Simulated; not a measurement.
# C4H9Br: single points with varied inputs

Aim: run C4H9Br under a spread of inputs, and see what each costs and gives.

Program: an electronic-structure code, Gaussian basis. Level of theory: the settings change from run to run. These are calculated values, not measurements.

**1. The relaxed structure**

The structure was relaxed beforehand with PBE0-D4 in a triple-zeta def2 set.

SMILES `CCCCBr`, 14 atoms, charge 0, spin multiplicity 1.

Atoms are counted from 1 here; the program's logs count them from 0.

Bond lengths: C1–C2 1.518 Å, C1–H6 1.094 Å, C1–H7 1.094 Å, C1–H8 1.092 Å, C2–C3 1.519 Å, C2–H9 1.094 Å, C2–H10 1.096 Å, C3–C4 1.509 Å, C3–H11 1.095 Å, C3–H12 1.099 Å, C4–Br5 1.953 Å, C4–H13 1.089 Å, C4–H14 1.088 Å. Angles: C2–C1–H6 111.4°, C2–C1–H7 111.1°, C2–C1–H8 111.4°, H6–C1–H7 107.5°, H6–C1–H8 107.7°, H7–C1–H8 107.6°, C1–C2–C3 112.5°, C1–C2–H9 109.9°, C1–C2–H10 109.8°, C3–C2–H9 109.1°, C3–C2–H10 109.1°, H9–C2–H10 106.3°, C2–C3–C4 114.6°, C2–C3–H11 110.1°, C2–C3–H12 109.3°, C4–C3–H11 109.4°, C4–C3–H12 106.7°, H11–C3–H12 106.3° and more.

**2. B2GP-PLYP/cc-pVTZ-DK**

Options: relativity set to scalar, the search for lower states set to light.

Input file in.yaml:

```yaml
crystal:
  periodic: [false, false, false]
  atoms:
    - {symbol: C, position_ang: [-1.510931, 0.755721, 1.005839]}
    - {symbol: C, position_ang: [-0.648241, 0.369583, -0.182355]}
    - {symbol: C, position_ang: [0.574340, -0.434495, 0.224295]}
    - {symbol: C, position_ang: [1.450763, -0.870738, -0.923751]}
    - {symbol: Br, position_ang: [2.305711, 0.635428, -1.826995]}
    - {symbol: H, position_ang: [-1.868968, -0.127823, 1.542041]}
    - {symbol: H, position_ang: [-0.949412, 1.367771, 1.717078]}
    - {symbol: H, position_ang: [-2.384901, 1.330696, 0.692918]}
    - {symbol: H, position_ang: [-0.324669, 1.268558, -0.715112]}
    - {symbol: H, position_ang: [-1.239777, -0.214441, -0.897101]}
    - {symbol: H, position_ang: [1.173467, 0.130422, 0.945840]}
    - {symbol: H, position_ang: [0.251579, -1.349271, 0.740016]}
    - {symbol: H, position_ang: [0.885794, -1.387032, -1.699039]}
    - {symbol: H, position_ang: [2.272344, -1.503478, -0.594972]}
basis:
  gaussian: {orbitals: cc-pVTZ-DK}
hamiltonian: {xc: {name: B2GP-PLYP}, pseudopotentials: {relativity: scalar}}
scf: {lower_state_search: light}
output: {forces: true}
```

Run with:

```
dft run in.yaml --threads 2 --pin off --events-out ev --progress --plain --max-ram 32768MiB --backend cuda --devices 0, --max-vram 18GiB
```

What it wrote, shortened:

```text
Functional definition: B2GP-PLYP
  name "B2GP-PLYP"
  cite "Karton, Tarnopolsky, Lamère, Schatz & Martin, J. Phys. Chem. A 112, 12868 (2008) doi:10.1021/jp801805p"
  cite "Becke, Phys. Rev. A 38, 3098 (1988) doi:10.1103/PhysRevA.38.3098"
  cite "Lee, Yang & Parr, Phys. Rev. B 37, 785 (1988) doi:10.1103/PhysRevB.37.785"
[...]
1651 factors; integrals over basis functions are off by at most 8.5e-4 eV
[...]
mean field -75187.75091494 eV, -2763.0988820360 hartree, gradient 7.0e-6 eV, S^2 0.000000; 0 other end points of the search recorded, 0 dependent functions left out
13 core orbitals not correlated: weight in the atoms' cores, before any rotation towards them, 1.000 or more for the frozen orbitals, at most 0.000 for the correlated occupied ones
reference -75187.75104682 eV, -2763.0988868825 hartree; 21, 21 occupied and 255, 255 virtual orbitals, 1651 factors
second order -29.20358770 eV of doubles, -0.00000000 eV of singles
[...]
Total energy: -75198.26433839 eV, -2763.4852432216 hartree
Relativity: scalar
Atom 0 at    -1.510931     0.755721     1.005839 Å, force    -0.154292     0.067111     0.211404 eV/Å
Atom 1 at    -0.648241     0.369583    -0.182355 Å, force    -0.033907     0.082586    -0.290139 eV/Å
Atom 2 at     0.574340    -0.434495     0.224295 Å, force     0.050709    -0.072035     0.284118 eV/Å
Atom 3 at     1.450763    -0.870738    -0.923751 Å, force     0.064307    -0.269320    -0.115652 eV/Å
Atom 4 at     2.305711     0.635428    -1.826995 Å, force     0.043500     0.061540    -0.034474 eV/Å
Atom 5 at    -1.868968    -0.127823     1.542041 Å, force     0.054627     0.126627    -0.082962 eV/Å
Atom 6 at    -0.949412     1.367771     1.717078 Å, force    -0.076268    -0.091605    -0.109060 eV/Å
Atom 7 at    -2.384901     1.330696     0.692918 Å, force     0.125198    -0.084143     0.045002 eV/Å
Atom 8 at    -0.324669     1.268558    -0.715112 Å, force    -0.060432    -0.138947     0.095944 eV/Å
Atom 9 at    -1.239777    -0.214441    -0.897101 Å, force     0.084193     0.077888     0.110008 eV/Å
Atom 10 at     1.173467     0.130422     0.945840 Å, force    -0.087358    -0.070943    -0.112625 eV/Å
Atom 11 at     0.251579    -1.349271     0.740016 Å, force     0.037947     0.132144    -0.076980 eV/Å
Atom 12 at     0.885794    -1.387032    -1.699039 Å, force     0.085034     0.079681     0.127426 eV/Å
Atom 13 at     2.272344    -1.503478    -0.594972 Å, force    -0.133258     0.099416    -0.052011 eV/Å
Dipole moment:    -0.229249    -0.281335     0.222773 e Å
```

Wall time 9.5 s (1 × H100 (card shared with other runs) with 2 threads of AMD EPYC 7R13, shared host); peak host memory 1.6 GiB.

Largest force 0.304 eV/Å, dipole 2.05 D.

**3. r2SCAN50/def2-SVP**

This run has charge -1, multiplicity 2, finite nuclei, D3(BJ) with three-body dispersion.

in.yaml, as its differences from that of step 2:

```diff
@@ -18,5 +18,6 @@
 basis:
-  gaussian: {orbitals: cc-pVTZ-DK}
-hamiltonian: {xc: {name: B2GP-PLYP}, pseudopotentials: {relativity: scalar}}
-scf: {lower_state_search: light}
+  gaussian: {orbitals: def2-SVP, nuclear_model: gaussian}
+total_charge: -1
+magnetization: {spin_polarized: true, initial_magnetization: 1}
+hamiltonian: {xc: {name: r2SCAN50}, dispersion: d3bjatm}
 output: {forces: true}
```

Run with:

```
dft run in.yaml --threads 2 --pin off --events-out ev --progress --plain --max-ram 32768MiB --backend cpu
```

What it wrote, shortened:

```text
Functional definition: r2SCAN50
  name "r2SCAN50"
  cite "Bursch, Neugebauer, Ehlert & Grimme, J. Chem. Phys. 156, 134105 (2022) doi:10.1063/5.0086040"
  cite "Furness, Kaplan, Ning, Perdew & Sun, J. Phys. Chem. Lett. 11, 8208 (2020) doi:10.1021/acs.jpclett.0c02405"
  cite "Furness, Kaplan, Ning, Perdew & Sun, J. Phys. Chem. Lett. 11, 9248 (2020) doi:10.1021/acs.jpclett.0c03077"
  parent r2scan
[...]
1354 factors; integrals over basis functions are off by at most 1.2e-3 eV
[...]
mean field -74323.68539584 eV, -2731.3450598936 hartree, gradient 2.8e-5 eV, S^2 0.755521; 2 other end points of the search recorded, 0 dependent functions left out
[...]
reference -74323.68540248 eV, -2731.3450601378 hartree; 35, 34 occupied and 98, 99 virtual orbitals, 1354 factors
Total energy: -74323.79548669 eV, -2731.3491056577 hartree
[...]
Atom 4 at     2.305711     0.635428    -1.826995 Å, force     3.025091     5.471802    -3.053705 eV/Å
Atom 5 at    -1.868968    -0.127823     1.542041 Å, force     0.018780    -0.016113     0.028831 eV/Å
Atom 6 at    -0.949412     1.367771     1.717078 Å, force     0.013854    -0.016767     0.002932 eV/Å
Atom 7 at    -2.384901     1.330696     0.692918 Å, force    -0.089505     0.051454     0.033514 eV/Å
Atom 8 at    -0.324669     1.268558    -0.715112 Å, force     0.062360    -0.087748    -0.017395 eV/Å
Atom 9 at    -1.239777    -0.214441    -0.897101 Å, force     0.024328    -0.017746     0.003098 eV/Å
Atom 10 at     1.173467     0.130422     0.945840 Å, force     0.166796     0.285225     0.052229 eV/Å
Atom 11 at     0.251579    -1.349271     0.740016 Å, force    -0.269753     0.241153     0.363972 eV/Å
Atom 12 at     0.885794    -1.387032    -1.699039 Å, force    -0.215650    -0.300969    -0.018681 eV/Å
Atom 13 at     2.272344    -1.503478    -0.594972 Å, force     0.041714    -0.317671     0.191397 eV/Å
Dipole moment:    -0.636514     0.077383     0.440474 e Å
```

Run time: 12 s. Hardware: 2 threads of AMD EPYC 7R13, shared host; peak memory 0.55 GiB.

Largest force 6.958 eV/Å, ⟨S²⟩ 0.756.

**4. B2GP-PLYP/def2-SVP**

Set apart from the defaults: charge -1, multiplicity 2, the search for lower states set to off.

in.yaml, as its differences from that of step 3:

```diff
@@ -18,6 +18,7 @@
 basis:
-  gaussian: {orbitals: def2-SVP, nuclear_model: gaussian}
+  gaussian: {orbitals: def2-SVP}
 total_charge: -1
 magnetization: {spin_polarized: true, initial_magnetization: 1}
-hamiltonian: {xc: {name: r2SCAN50}, dispersion: d3bjatm}
+hamiltonian: {xc: {name: B2GP-PLYP}}
+scf: {lower_state_search: off}
 output: {forces: true}
```

The command is unchanged.

What it wrote, shortened:

```text
Functional definition: B2GP-PLYP
  name "B2GP-PLYP"
  cite "Karton, Tarnopolsky, Lamère, Schatz & Martin, J. Phys. Chem. A 112, 12868 (2008) doi:10.1021/jp801805p"
  cite "Becke, Phys. Rev. A 38, 3098 (1988) doi:10.1103/PhysRevA.38.3098"
  cite "Lee, Yang & Parr, Phys. Rev. B 37, 785 (1988) doi:10.1103/PhysRevB.37.785"
[...]
1354 factors; integrals over basis functions are off by at most 1.2e-3 eV
[...]
mean field -74296.88400336 eV, -2730.3601268866 hartree, gradient 5.2e-6 eV, S^2 0.755437; 0 other end points of the search recorded, 0 dependent functions left out
13 core orbitals not correlated: weight in the atoms' cores, before any rotation towards them, 1.000 or more for the frozen orbitals, at most 0.000 for the correlated occupied ones
reference -74296.88413140 eV, -2730.3601315921 hartree; 22, 21 occupied and 98, 99 virtual orbitals, 1354 factors
[...]
Atom 5 at    -1.868968    -0.127823     1.542041 Å, force    -0.064205    -0.195049     0.141189 eV/Å
Atom 6 at    -0.949412     1.367771     1.717078 Å, force     0.122157     0.112087     0.155904 eV/Å
Atom 7 at    -2.384901     1.330696     0.692918 Å, force    -0.288105     0.175750    -0.028985 eV/Å
Atom 8 at    -0.324669     1.268558    -0.715112 Å, force     0.096396     0.090086    -0.107101 eV/Å
Atom 9 at    -1.239777    -0.214441    -0.897101 Å, force    -0.096996    -0.139988    -0.143068 eV/Å
Atom 10 at     1.173467     0.130422     0.945840 Å, force     0.330329     0.413916     0.215220 eV/Å
Atom 11 at     0.251579    -1.349271     0.740016 Å, force    -0.259718     0.105832     0.370323 eV/Å
Atom 12 at     0.885794    -1.387032    -1.699039 Å, force    -0.334511    -0.448562    -0.192378 eV/Å
Atom 13 at     2.272344    -1.503478    -0.594972 Å, force     0.247789    -0.531601     0.286798 eV/Å
Dipole moment:    -0.572772     0.188222     0.373640 e Å
Checks for a lower state left out: starts, cluster_reference, orbital_swaps, neighbouring_geometries, increment
```

Wall time 18 s (2 threads of AMD EPYC 7R13, shared host); peak memory 0.9 GiB.

Largest force 6.352 eV/Å, ⟨S²⟩ 0.755.

**5. PBE0-DH/pcseg-2**

Options: relativity set to none, the search for lower states set to full.

in.yaml, as its differences from that of step 4:

```diff
@@ -18,7 +18,5 @@
 basis:
-  gaussian: {orbitals: def2-SVP}
-total_charge: -1
-magnetization: {spin_polarized: true, initial_magnetization: 1}
-hamiltonian: {xc: {name: B2GP-PLYP}}
-scf: {lower_state_search: off}
+  gaussian: {orbitals: pcseg-2}
+hamiltonian: {xc: {name: PBE0-DH}, pseudopotentials: {relativity: none}}
+scf: {lower_state_search: full}
 output: {forces: true}
```

Run with:

```
dft run in.yaml --threads 2 --pin off --events-out ev --progress --plain --max-ram 32768MiB --backend cuda --devices 0, --max-vram 18GiB
```

What it wrote, shortened:

```text
Functional definition: PBE0-DH
  name "PBE0-DH"
  cite "Brémond & Adamo, J. Chem. Phys. 135, 024106 (2011) doi:10.1063/1.3604569"
  cite "Perdew, Burke & Ernzerhof, Phys. Rev. Lett. 77, 3865 (1996) doi:10.1103/PhysRevLett.77.3865"
[...]
1695 factors; integrals over basis functions are off by at most 7.1e-4 eV
[...]
mean field -74324.73968008 eV, -2731.3838041250 hartree, gradient 9.6e-6 eV, S^2 0.000000; 0 other end points of the search recorded, 0 dependent functions left out
13 core orbitals not correlated: weight in the atoms' cores, before any rotation towards them, 1.000 or more for the frozen orbitals, at most 0.000 for the correlated occupied ones
reference -74324.73970682 eV, -2731.3838051075 hartree; 21, 21 occupied and 255, 255 virtual orbitals, 1695 factors
second order -30.56719786 eV of doubles, -0.00000000 eV of singles
[...]
Atom 4 at     2.305711     0.635428    -1.826995 Å, force    -0.072667    -0.119369     0.081333 eV/Å
Atom 5 at    -1.868968    -0.127823     1.542041 Å, force     0.057337     0.129674    -0.085714 eV/Å
Atom 6 at    -0.949412     1.367771     1.717078 Å, force    -0.077413    -0.094617    -0.112810 eV/Å
Atom 7 at    -2.384901     1.330696     0.692918 Å, force     0.131775    -0.087075     0.041777 eV/Å
Atom 8 at    -0.324669     1.268558    -0.715112 Å, force    -0.046909    -0.137140     0.087031 eV/Å
Atom 9 at    -1.239777    -0.214441    -0.897101 Å, force     0.089650     0.083875     0.112678 eV/Å
Atom 10 at     1.173467     0.130422     0.945840 Å, force    -0.091237    -0.075282    -0.116786 eV/Å
Atom 11 at     0.251579    -1.349271     0.740016 Å, force     0.046255     0.138656    -0.083958 eV/Å
Atom 12 at     0.885794    -1.387032    -1.699039 Å, force     0.084592     0.084368     0.120235 eV/Å
Atom 13 at     2.272344    -1.503478    -0.594972 Å, force    -0.126284     0.101412    -0.049303 eV/Å
Dipole moment:    -0.243949    -0.298399     0.236434 e Å
```

It took 14 s on 1 × H100 (card shared with other runs) with 2 threads of AMD EPYC 7R13, shared host; peak host memory 1.5 GiB.

Largest force 0.169 eV/Å, dipole 2.17 D.

**6. r2SCANh/def2-TZVPD**

Options: D3(BJ) with three-body dispersion, high accuracy.

in.yaml, as its differences from that of step 5:

```diff
@@ -18,5 +18,5 @@
 basis:
-  gaussian: {orbitals: pcseg-2}
-hamiltonian: {xc: {name: PBE0-DH}, pseudopotentials: {relativity: none}}
-scf: {lower_state_search: full}
+  gaussian: {orbitals: def2-TZVPD}
+hamiltonian: {xc: {name: r2SCANh}, dispersion: d3bjatm}
+accuracy: high
 output: {forces: true}
```

Same command.

What it wrote, shortened:

```text
Functional definition: r2SCANh
  name "r2SCANh"
  cite "Bursch, Neugebauer, Ehlert & Grimme, J. Chem. Phys. 156, 134105 (2022) doi:10.1063/5.0086040"
  cite "Furness, Kaplan, Ning, Perdew & Sun, J. Phys. Chem. Lett. 11, 8208 (2020) doi:10.1021/acs.jpclett.0c02405"
  cite "Furness, Kaplan, Ning, Perdew & Sun, J. Phys. Chem. Lett. 11, 9248 (2020) doi:10.1021/acs.jpclett.0c03077"
  parent r2scan
[...]
4635 factors; integrals over basis functions are off by at most 6.5e-9 eV
[...]
mean field -74339.93653695 eV, -2731.9422783142 hartree, gradient 3.5e-8 eV, S^2 0.000000; 0 other end points of the search recorded, 0 dependent functions left out
[...]
reference -74339.93653856 eV, -2731.9422783732 hartree; 34, 34 occupied and 252, 252 virtual orbitals, 4635 factors
Total energy: -74340.02791831 eV, -2731.9456365170 hartree
[...]
Atom 4 at     2.305711     0.635428    -1.826995 Å, force     0.067462     0.115482    -0.070239 eV/Å
Atom 5 at    -1.868968    -0.127823     1.542041 Å, force     0.022523     0.043583    -0.030134 eV/Å
Atom 6 at    -0.949412     1.367771     1.717078 Å, force    -0.022779    -0.035739    -0.041603 eV/Å
Atom 7 at    -2.384901     1.330696     0.692918 Å, force     0.048261    -0.032521     0.016448 eV/Å
Atom 8 at    -0.324669     1.268558    -0.715112 Å, force    -0.015043    -0.040476     0.030051 eV/Å
Atom 9 at    -1.239777    -0.214441    -0.897101 Å, force     0.027412     0.018275     0.025951 eV/Å
Atom 10 at     1.173467     0.130422     0.945840 Å, force    -0.026607    -0.018018    -0.026277 eV/Å
Atom 11 at     0.251579    -1.349271     0.740016 Å, force     0.012391     0.027136    -0.025222 eV/Å
Atom 12 at     0.885794    -1.387032    -1.699039 Å, force     0.025185     0.030000     0.037602 eV/Å
Atom 13 at     2.272344    -1.503478    -0.594972 Å, force    -0.042365     0.036706    -0.019457 eV/Å
Dipole moment:    -0.248564    -0.296144     0.239947 e Å
```

Run time: 18 s. Hardware: 1 × H100 (card shared with other runs) with 2 threads of AMD EPYC 7R13, shared host; peak host memory 1.4 GiB.

Largest force 0.210 eV/Å, dipole 2.19 D.

**7. LC-wPBE/ANO-RCC-VTZP**

This run has relativity set to none.

in.yaml, as its differences from that of step 6:

```diff
@@ -18,5 +18,4 @@
 basis:
-  gaussian: {orbitals: def2-TZVPD}
-hamiltonian: {xc: {name: r2SCANh}, dispersion: d3bjatm}
-accuracy: high
+  gaussian: {orbitals: ANO-RCC-VTZP}
+hamiltonian: {xc: {name: LC-wPBE}, pseudopotentials: {relativity: none}}
 output: {forces: true}
```

Same command.

What it wrote, shortened:

```text
Functional definition: LC-wPBE
  name "LC-wPBE"
  cite "Vydrov & Scuseria, J. Chem. Phys. 125, 234109 (2006) doi:10.1063/1.2409292"
  cite "Heyd & Scuseria, J. Chem. Phys. 120, 7274 (2004) doi:10.1063/1.1668634"
  cite "Ernzerhof & Perdew, J. Chem. Phys. 109, 3313 (1998) doi:10.1063/1.476928"
  cite "Perdew, Burke & Ernzerhof, Phys. Rev. Lett. 77, 3865 (1996) doi:10.1103/PhysRevLett.77.3865"
  parent pbe
[...]
1795 factors; their error is unknown
715 factors; integrals over basis functions are off by at most 2.5e-5 eV
[...]
mean field -73740.11453432 eV, -2709.8992262913 hartree, gradient 2.7e-5 eV, S^2 0.000000; 0 other end points of the search recorded, 0 dependent functions left out
[...]
reference -73740.11453433 eV, -2709.8992262917 hartree; 34, 34 occupied and 255, 255 virtual orbitals, 1795 factors
WARN: the results are in doubt because the basis set is contracted for relativity, which is off
[...]
Atom 4 at     2.305711     0.635428    -1.826995 Å, force    -0.702482    -1.058983     0.737646 eV/Å
Atom 5 at    -1.868968    -0.127823     1.542041 Å, force     0.029187     0.063339    -0.045571 eV/Å
Atom 6 at    -0.949412     1.367771     1.717078 Å, force    -0.032296    -0.045821    -0.060575 eV/Å
Atom 7 at    -2.384901     1.330696     0.692918 Å, force     0.066995    -0.043175     0.015443 eV/Å
Atom 8 at    -0.324669     1.268558    -0.715112 Å, force     0.023961    -0.106068     0.011751 eV/Å
Atom 9 at    -1.239777    -0.214441    -0.897101 Å, force     0.044235     0.047515     0.062777 eV/Å
Atom 10 at     1.173467     0.130422     0.945840 Å, force    -0.022460    -0.015762    -0.105851 eV/Å
Atom 11 at     0.251579    -1.349271     0.740016 Å, force     0.028527     0.097904    -0.046373 eV/Å
Atom 12 at     0.885794    -1.387032    -1.699039 Å, force     0.089485     0.099768     0.035337 eV/Å
Atom 13 at     2.272344    -1.503478    -0.594972 Å, force    -0.054258     0.092816    -0.057092 eV/Å
Dipole moment:    -0.246230    -0.301718     0.239620 e Å
In doubt: the basis set is contracted for relativity, which is off
```

Run time: 15 s. Hardware: 1 × H100 (card shared with other runs) with 2 threads of AMD EPYC 7R13, shared host; peak host memory 1.2 GiB.

Largest force 1.469 eV/Å, dipole 2.20 D. The log holds a warning on this run.

**8. PBE0/def2-mTZVP**

Options: D3(BJ) dispersion, high accuracy.

in.yaml, as its differences from that of step 7:

```diff
@@ -18,4 +18,5 @@
 basis:
-  gaussian: {orbitals: ANO-RCC-VTZP}
-hamiltonian: {xc: {name: LC-wPBE}, pseudopotentials: {relativity: none}}
+  gaussian: {orbitals: def2-mTZVP}
+hamiltonian: {xc: {name: PBE0}, dispersion: d3bj}
+accuracy: high
 output: {forces: true}
```

Run with:

```
dft run in.yaml --threads 2 --pin off --events-out ev --progress --plain --max-ram 32768MiB --backend cpu
```

What it wrote, shortened:

```text
Functional definition: PBE0
  name "PBE0"
  cite "Adamo & Barone, J. Chem. Phys. 110, 6158 (1999) doi:10.1063/1.478522"
  cite "Perdew, Burke & Ernzerhof, Phys. Rev. Lett. 77, 3865 (1996) doi:10.1103/PhysRevLett.77.3865"
  parent pbe
[...]
2936 factors; integrals over basis functions are off by at most 1.1e-8 eV
[...]
mean field -74329.27399972 eV, -2731.5504372982 hartree, gradient 6.7e-8 eV, S^2 0.000000; 0 other end points of the search recorded, 0 dependent functions left out
[...]
reference -74329.27400276 eV, -2731.5504374099 hartree; 34, 34 occupied and 105, 105 virtual orbitals, 2936 factors
Total energy: -74329.54011481 eV, -2731.5602168473 hartree
Atom 0 at    -1.510931     0.755721     1.005839 Å, force     0.018211    -0.009818    -0.011145 eV/Å
Atom 1 at    -0.648241     0.369583    -0.182355 Å, force     0.002376     0.006862     0.007211 eV/Å
[...]
Atom 4 at     2.305711     0.635428    -1.826995 Å, force     0.068580     0.116311    -0.069478 eV/Å
Atom 5 at    -1.868968    -0.127823     1.542041 Å, force    -0.006269     0.005143     0.002446 eV/Å
Atom 6 at    -0.949412     1.367771     1.717078 Å, force    -0.005221     0.000511    -0.000458 eV/Å
Atom 7 at    -2.384901     1.330696     0.692918 Å, force    -0.001911     0.000278     0.002101 eV/Å
Atom 8 at    -0.324669     1.268558    -0.715112 Å, force    -0.010970    -0.004809     0.008227 eV/Å
Atom 9 at    -1.239777    -0.214441    -0.897101 Å, force    -0.003524     0.004311    -0.000712 eV/Å
Atom 10 at     1.173467     0.130422     0.945840 Å, force    -0.006893    -0.005302    -0.003395 eV/Å
Atom 11 at     0.251579    -1.349271     0.740016 Å, force     0.001955     0.004479     0.000942 eV/Å
Atom 12 at     0.885794    -1.387032    -1.699039 Å, force     0.006890    -0.013110     0.034347 eV/Å
Atom 13 at     2.272344    -1.503478    -0.594972 Å, force    -0.031144    -0.009887     0.000727 eV/Å
Dipole moment:    -0.238706    -0.297953     0.234189 e Å
```

Run time: 11 s. Hardware: 2 threads of AMD EPYC 7R13, shared host; peak memory 0.73 GiB.

Largest force 0.152 eV/Å, dipole 2.15 D.

(Part 1 of 2 ends here.)
